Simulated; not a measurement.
# Ag2PdO2: testing the settings of Wannier runs

Which of these Wannier inputs for Ag2PdO2 end well? Each is run as it stands.

Method: plane waves, PAW; the settings change from run to run, as each input shows.

**1. Starting point**

Symmetry: Immm, No. 71, orthorhombic system. The conventional cell has a = 2.991 Å, b = 4.546 Å, c = 9.824 Å, α = 90.00°, β = 90.00°, γ = 90.00°. Ag (site symmetry mm2) is surrounded by 4 O at 2.27 to 2.60 Å. Pd (site symmetry mmm) has 4 O at 2.04 Å as nearest neighbours. O (site symmetry mm2) is surrounded by 2 Pd at 2.04 Å and 4 Ag at 2.27 to 2.60 Å.

Structure file:

```cif
data_structure
_symmetry_space_group_name_H-M 'P 1'
_symmetry_Int_Tables_number 1
_cell_length_a 5.6151
_cell_length_b 5.6151
_cell_length_c 5.6151
_cell_angle_alpha 149.112
_cell_angle_beta 132.247
_cell_angle_gamma 57.960
_cell_volume 66.77
loop_
_atom_site_label
_atom_site_type_symbol
_atom_site_fract_x
_atom_site_fract_y
_atom_site_fract_z
_atom_site_occupancy
Ag1 Ag 0.35773 0.35773 0.00000 1
Ag2 Ag 0.64227 0.64227 0.00000 1
Pd1 Pd 0.00000 0.00000 0.00000 1
O1 O 0.85865 0.35865 0.50000 1
O2 O 0.14135 0.64135 0.50000 1
```

The cell was relaxed beforehand with r2SCAN+rVV10; those runs aren't shown.

**2. Input 1**

File input.yaml:

```yaml
crystal:
  lattice:
    - [-1.4952593301, 2.2727735091, 4.9119744079]
    - [1.4952593301, -2.2727735091, 4.9119744079]
    - [1.4952593301, 2.2727735091, -4.9119744079]
  atoms:
    - { symbol: Ag, position: [0.3577334056, 0.3577334056, 0.0] }
    - { symbol: Ag, position: [0.6422665944, 0.6422665944, 0.0] }
    - { symbol: Pd, position: [0.0, 0.0, 0.0] }
    - { symbol: O, position: [0.858650447, 0.358650447, 0.5] }
    - { symbol: O, position: [0.141349553, 0.641349553, 0.5] }
kpoints:
  mp_grid: { grid: [8, 8, 8] }
  band_path:
    path:
      - [[0.0, 0.0, 0.0], [0.5, 0.5, -0.5], [0.2731665231741, 0.7268334768259, -0.2731665231741]]
      - [[-0.2731665231741, 0.2731665231741, 0.2731665231741], [0.0, 0.0, 0.0], [0.3035229614717, -0.3035229614717, 0.3035229614717]]
      - [[0.6964770385283, 0.3035229614717, -0.3035229614717], [0.5, 0.5, -0.5]]
      - [[0.0, 0.0, 0.0], [5.281244499598e-18, 0.5, -5.281244499598e-18], [0.25, 0.25, 0.25], [0.5, 4.06207409603e-17, -4.06207409603e-17], [0.0, 0.0, 0.0], [-2.132164986937e-17, 2.132164986937e-17, 0.5], [0.25, 0.25, 0.25]]
    npoints: 10
hamiltonian:
  xc: pbe
scf:
  occupations: { method: fermi_dirac, width: 0.02 }
  n_extra_bands: 6
output:
  forces: false
  stress: false
  eigenvalues: true
  wannier:
    kmesh: [4, 4, 4]
    projections: [{ species: Pd, l: d, shell: 4 }, { species: Ag, l: d, shell: 4 }]
    minimise: true
    write_hr: true
    conv_tol: 1.0e-08
    max_iter: 1000
```

Launch:

```
$ dft run input.yaml --threads 2 --pin off --max-ram 20275MiB --backend cpu --events-out ev --progress --plain --runs-dir out
```

Standard output:

```text
basis.fft_grid_basis auto: the FFT boxes are laid along the combinations [[1, 0, 1], [0, 1, 1], [0, 0, 1]] of the cell's own vectors, 4.546, 2.991 and 5.615 Å long. The dense box has 32×20×40 points. Along the cell's own vectors, as sized, it would have 40×40×40, 2.50 times as many. Of the 8 symmetry operations that the crystal satisfies within crystal.symmetry.tolerance (time reversal apart; of a slab, those that keep its plane) the dense box along the cell's own vectors carries 8, and the one as laid loses 6 of those. basis.fft_grid_basis: typed keeps the cell's own vectors: state it where this run's energies or levels are differenced outside the engine with another run's, or held beside a run that keeps those vectors.
scf.n_extra_bands = 6 over 34 filled bands (N_el = 68.0): the run solves 40 bands
Engine: dft, x86_64-unknown-linux-gnu
Pseudopotentials: kind: paw
Pseudopotential: Ag, paw, valence charge 19, recommended cutoff 420 eV (normal), Ag.paw
Pseudopotential: Pd, paw, valence charge 18, recommended cutoff 420 eV (normal), Pd.paw
Pseudopotential: O, paw, valence charge 6, recommended cutoff 420 eV (normal), O.paw
Functional definition: PBE
  parameter kappa = 0.804
  parameter beta = 0.06672455060314922
  exchange = pbe_x(kappa = kappa, mu = beta*pi^2/3)
  correlation = pbe_c(beta = beta)
Crystal: 5 atoms, lattice volume = 66.771 Å³
Basis set: ecut = 420 eV, 1287 PW (Γ), FFT grids on a1+a3, a2+a3, a3
Bands: 40, of which v1, the nominal top of the filled ones, is band 34 counted from 1 (33 counted from 0)
Symmetry: 8 space group operations
Space group: Immm (ITA 71), of the structure as read, at distance tolerance 4.1e-5 Å
k-points: 95 of 512
Non-local potential: Ag, projectors of the file, l = 0: 3, l = 1: 2, l = 2: 2, l = 3: 1
Non-local potential: Pd, projectors of the file, l = 0: 2, l = 1: 2, l = 2: 2, l = 3: 1
Non-local potential: O, projectors of the file, l = 0: 2, l = 1: 2, l = 2: 1
PAW form: soft (Blöchl's): semilocal exchange-correlation on the pseudo side does not see the compensation charge
PAW one-centre angular grid: Ag, 590 points (default); XC on 64 Gauss nodes
PAW one-centre angular grid: Pd, 590 points (default); XC on 64 Gauss nodes
PAW one-centre angular grid: O, 110 points (default); XC on 64 Gauss nodes
Initial density: superposition of atomic densities (neutral atoms: chi_scale 0, normalization atom), corrected by the library's trained network
Initial wavefunctions: pseudopotential atomic-orbital guess
Functional: x = pbe(κ = 0.804, μ = 0.2195149727645171), c = pbe(β = 0.06672455060314922)
SCF iter   1: F=—  HF=-23284.758677 eV  |F-HF|=—  |Δ(HF+E_count)|=         —  Δρ=8.50e-3  dr2=3.90e-2  ethr=1.77e-3  ⟨swp⟩=5.9  Hψ=13091  notcnv=0
preconditioner: auto → Kerker (q_TF=auto, 2.737 Å⁻¹)  [metal: Δε(μ)=0.043 eV  Ē_g=9.807 eV  σ=0.020 eV  W_gap=0.45  n_scr=20 (ndim 8)  ℏωp=30.1 eV  f_vac=0.000  D(μ)=0.28/eV (n_scr^D=0)]
SCF iter   2: F=—  HF=-23284.756464 eV  |F-HF|=—  |Δ(HF+E_count)|=   2.21e-3  Δρ=4.09e-3  dr2=1.08e-2  ethr=5.73e-5  ⟨swp⟩=2.1  Hψ=5579  notcnv=0  defer=136
SCF iter   3: F=—  HF=-23284.754613 eV  |F-HF|=—  |Δ(HF+E_count)|=   1.85e-3  Δρ=7.39e-4  dr2=1.05e-3  ethr=1.58e-5  ⟨swp⟩=2.1  Hψ=4310  notcnv=0  defer=142
SCF iter   4: F=—  HF=-23284.754421 eV  |F-HF|=—  |Δ(HF+E_count)|=   1.91e-4  Δρ=3.13e-4  dr2=1.20e-4  ethr=1.54e-6  ⟨swp⟩=2.1  Hψ=4695  notcnv=0  defer=142
SCF iter   5: F=—  HF=-23284.754390 eV  |F-HF|=—  |Δ(HF+E_count)|=   3.15e-5  Δρ=8.22e-5  dr2=6.30e-6  ethr=1.76e-7  ⟨swp⟩=2.1  Hψ=5447  notcnv=0  defer=142
SCF iter   6: F=—  HF=-23284.754394 eV  |F-HF|=—  |Δ(HF+E_count)|=   3.55e-6  Δρ=3.47e-5  dr2=9.09e-7  ethr=9.27e-9  ⟨swp⟩=2.1  Hψ=5616  notcnv=0  defer=142
SCF iter   7: F=-23284.754394 eV  HF=-23284.754394 eV  |F-HF|=1.23e-8  |Δ(HF+E_count)|=   2.50e-8  Δρ=9.01e-6  dr2=7.37e-8  ethr=1.47e-10  ⟨swp⟩=5.3  Hψ=11169  notcnv=0
SCF 1 converged in 7 iterations: F = -23284.754394 eV  dr2 = 7.37e-8
NSCF: frozen V_eff on 114 k-points
NSCF: frozen V_eff on 21 k-points
WARN: eigensolver did not converge (k=20): 1 band(s) unlocked after 20 sweeps at ethr=1.37e-12 eV (storage-precision floor; scheduled 1.00e-12 eV) (lowest unlocked band 39, counted from 0; max residual 6.99e-6 eV among the unlocked bands, 6.99e-6 eV over every band; other slots of this pass that fall short are told together in one closing line; warning suppressed until the next SCF loop or pass starts)
the Wannier pass solved 21 of the 64 points of its mesh, and has the states at the others by symmetry: states obtained by the crystal's operations at points that were solved too leave a residual of 8.51e-13 eV (read by the count's bands and the next), within 1.11e-5 eV
NSCF: frozen V_eff on 21 k-points
the Wannier pass solved 21 of the 64 points of its mesh, and has the states at the others by symmetry: states obtained by the crystal's operations at points that were solved too leave a residual of 4.10e-13 eV (read by the count's bands and the next), within 1.11e-5 eV
SCF converged after 7 iterations
Free energy (F): -23284.754394 eV
Harris-Foulkes:  -23284.754394 eV  (|F-HF|=1.23e-8)
Internal energy: -23284.753867 eV  (E = F + TS)
E sigma→0 (E₀):  -23284.754130 eV
Entropy (-TS):   -0.000527 eV (-0.105 meV/atom)
Fermi energy:    14.508370 eV
--- Per-component energies (eV) ---
  E_band       = -719.404797
  E_kinetic    = 1915.133922
  E_local      = -7334.057133  (includes V_loc(G=0)·N_el)
  E_nonlocal   = 479.416853
  E_hartree    = 3156.127991
  E_xc         = -682.581096
  E_vxc        = -865.228970  (∫ρ·V_xc dr)
  E_paw        = -11872.609002  (= ΣΔE_a)
  E_vpaw       = -1226.926007  (= ΣTr[D̂ρ^β])
  E_aug_tail   = 0.005613  (compensation charges beyond the density's cutoff)
  E_ewald      = -8946.191014
  E_smearing   = -0.000527  (= −TS)
  E_closure    = 0.000000  (closes the sum)
  Σ components = -23284.754394   (vs F -23284.754394, Δ=0.00e0)
--- Band table (eV; the first three rows and the last of 95) ---
  k-point 0: bands = ["-76.4217", "-76.4163", "-70.3596", "-39.9636", "-39.9309", "-39.9280", "-39.9175", "-39.9163", "-39.8938", "-36.2753", "-36.2435", "-35.6955", "-4.6325", "-3.7976", "7.4902", "8.3886", "9.0422", "9.7037", "9.7274", "9.9800", "10.2851", "10.9267", "10.9335", "11.0808", "11.1469", "11.4079", "11.6482", "11.6847", "11.6928", "12.1305", "12.3685", "12.4887", "12.6814", "13.6990", "14.5094", "16.2793", "18.4803", "20.7582", "21.2149", "23.5763"]
  k-point 1: bands = ["-76.4212", "-76.4159", "-70.3586", "-39.9625", "-39.9395", "-39.9362", "-39.9164", "-39.9161", "-39.8934", "-36.2905", "-36.2412", "-35.6944", "-4.5125", "-3.8224", "7.6905", "8.3475", "8.9041", "9.3214", "9.7752", "10.0862", "10.3698", "10.4718", "10.8363", "10.9337", "11.0970", "11.3161", "11.5809", "11.6506", "11.8377", "12.3986", "12.5866", "12.8086", "12.9851", "13.6645", "15.0993", "15.9953", "18.7912", "19.9638", "22.0803", "23.1350"]
  k-point 2: bands = ["-76.4198", "-76.4148", "-70.3564", "-39.9612", "-39.9588", "-39.9559", "-39.9156", "-39.9137", "-39.8927", "-36.3271", "-36.2357", "-35.6917", "-4.2122", "-3.8833", "8.0823", "8.2765", "8.7190", "8.7859", "8.9653", "9.9828", "10.3565", "10.5440", "10.7452", "11.0156", "11.2701", "11.3486", "11.5764", "11.6123", "12.1526", "12.5891", "12.7572", "13.3004", "13.6034", "13.6253", "15.7662", "16.0068", "19.5750", "20.1332", "22.3584", "23.1640"]
  k-point 94: bands = ["-76.4210", "-76.4170", "-70.3596", "-39.9576", "-39.9333", "-39.9256", "-39.9236", "-39.9103", "-39.8998", "-36.2752", "-36.2435", "-35.6955", "-4.4643", "-3.9849", "7.7767", "8.4190", "9.4476", "9.5993", "9.6314", "9.7342", "10.3064", "10.3427", "10.8223", "10.8954", "11.2468", "11.4705", "11.5395", "11.8167", "11.9237", "11.9553", "11.9608", "12.6307", "12.7247", "13.6777", "16.1907", "16.3318", "16.4031", "20.8287", "21.4909", "25.5093"]
Wannier search: line search 1 of at most 1000: gauge-dependent spread (as the search counts it) 0.4179882 Å², largest recent change 8.0e-2 Å² and fall left 1.8e-4 Å² against conv_tol 1.0e-8 Å², 0 stops escaped
```

Run time: 9.2 s. Hardware: 2 threads of AMD EPYC 7R13 (Zen 3), shared host; peak memory 0.68 GiB.

The eigensolver's warning concerns residuals under 0.0001 eV, too small to move the results.

Combinations are drawn from entangled bands, so such a model needn't follow any one band.

The head of wannier.spreads.toml:

```toml
omega_i_ang2 = 16.6654812035504
omega_d_ang2 = 0.005705499944048243
omega_od_ang2 = 0.4005375878614439
omega_total_ang2 = 17.071724291355892
least_projectability = 0.5519453584796818
b_vectors_match_mmn = true
n_iter = 13
converged = true
rejected_fitted_steps = 0
```

The functions (centres in Å, on-site energies from the highest level of the last filled band):

| n | x | y | z | spread (Å²) | on-site (eV) | nearest atoms | distance (Å) |
| --- | --- | --- | --- | --- | --- | --- | --- |
| 1 | 0.000 | 0.000 | 0.000 | 0.954 | -3.328 | Pd3 | 0.00 |
| 2 | 0.000 | 0.000 | 0.000 | 2.261 | -4.266 | Pd3 | 0.00 |
| 3 | 0.000 | 0.000 | 0.000 | 1.111 | -3.038 | Pd3 | 0.00 |
| 4 | 0.000 | 0.000 | 0.000 | 1.654 | -3.157 | Pd3 | 0.00 |
| 5 | 0.000 | 0.000 | 0.000 | 1.083 | -3.138 | Pd3 | 0.00 |
| 6 | 0.000 | 0.000 | 3.579 | 1.172 | -3.488 | Ag1 | 0.07 |
| 7 | 0.000 | 0.000 | 3.530 | 1.030 | -3.344 | Ag1 | 0.02 |
| 8 | 0.000 | 0.000 | 3.516 | 0.920 | -3.362 | Ag1 | 0.00 |
| 9 | 0.000 | 0.000 | 3.522 | 0.967 | -3.502 | Ag1 | 0.01 |
| 10 | 0.000 | 0.000 | 3.520 | 0.915 | -3.357 | Ag1 | 0.01 |
| 11 | 0.000 | 0.000 | 6.245 | 1.172 | -3.488 | Ag2 | 0.07 |
| 12 | 0.000 | 0.000 | 6.294 | 1.030 | -3.344 | Ag2 | 0.02 |
| 13 | 0.000 | 0.000 | 6.308 | 0.920 | -3.362 | Ag2 | 0.00 |
| 14 | 0.000 | 0.000 | 6.302 | 0.967 | -3.502 | Ag2 | 0.01 |
| 15 | 0.000 | 0.000 | 6.304 | 0.915 | -3.357 | Ag2 | 0.01 |

Along the path each interpolated band stays within 0.68, 0.72, 0.43, 0.30, 0.35, 0.22, 0.23, 0.31, 0.22, 0.22, 0.16, 0.17 and so on, 0.36 at most for the rest, eV of the nearest computed level, from the lowest band up.

[end of part 1 of 2]
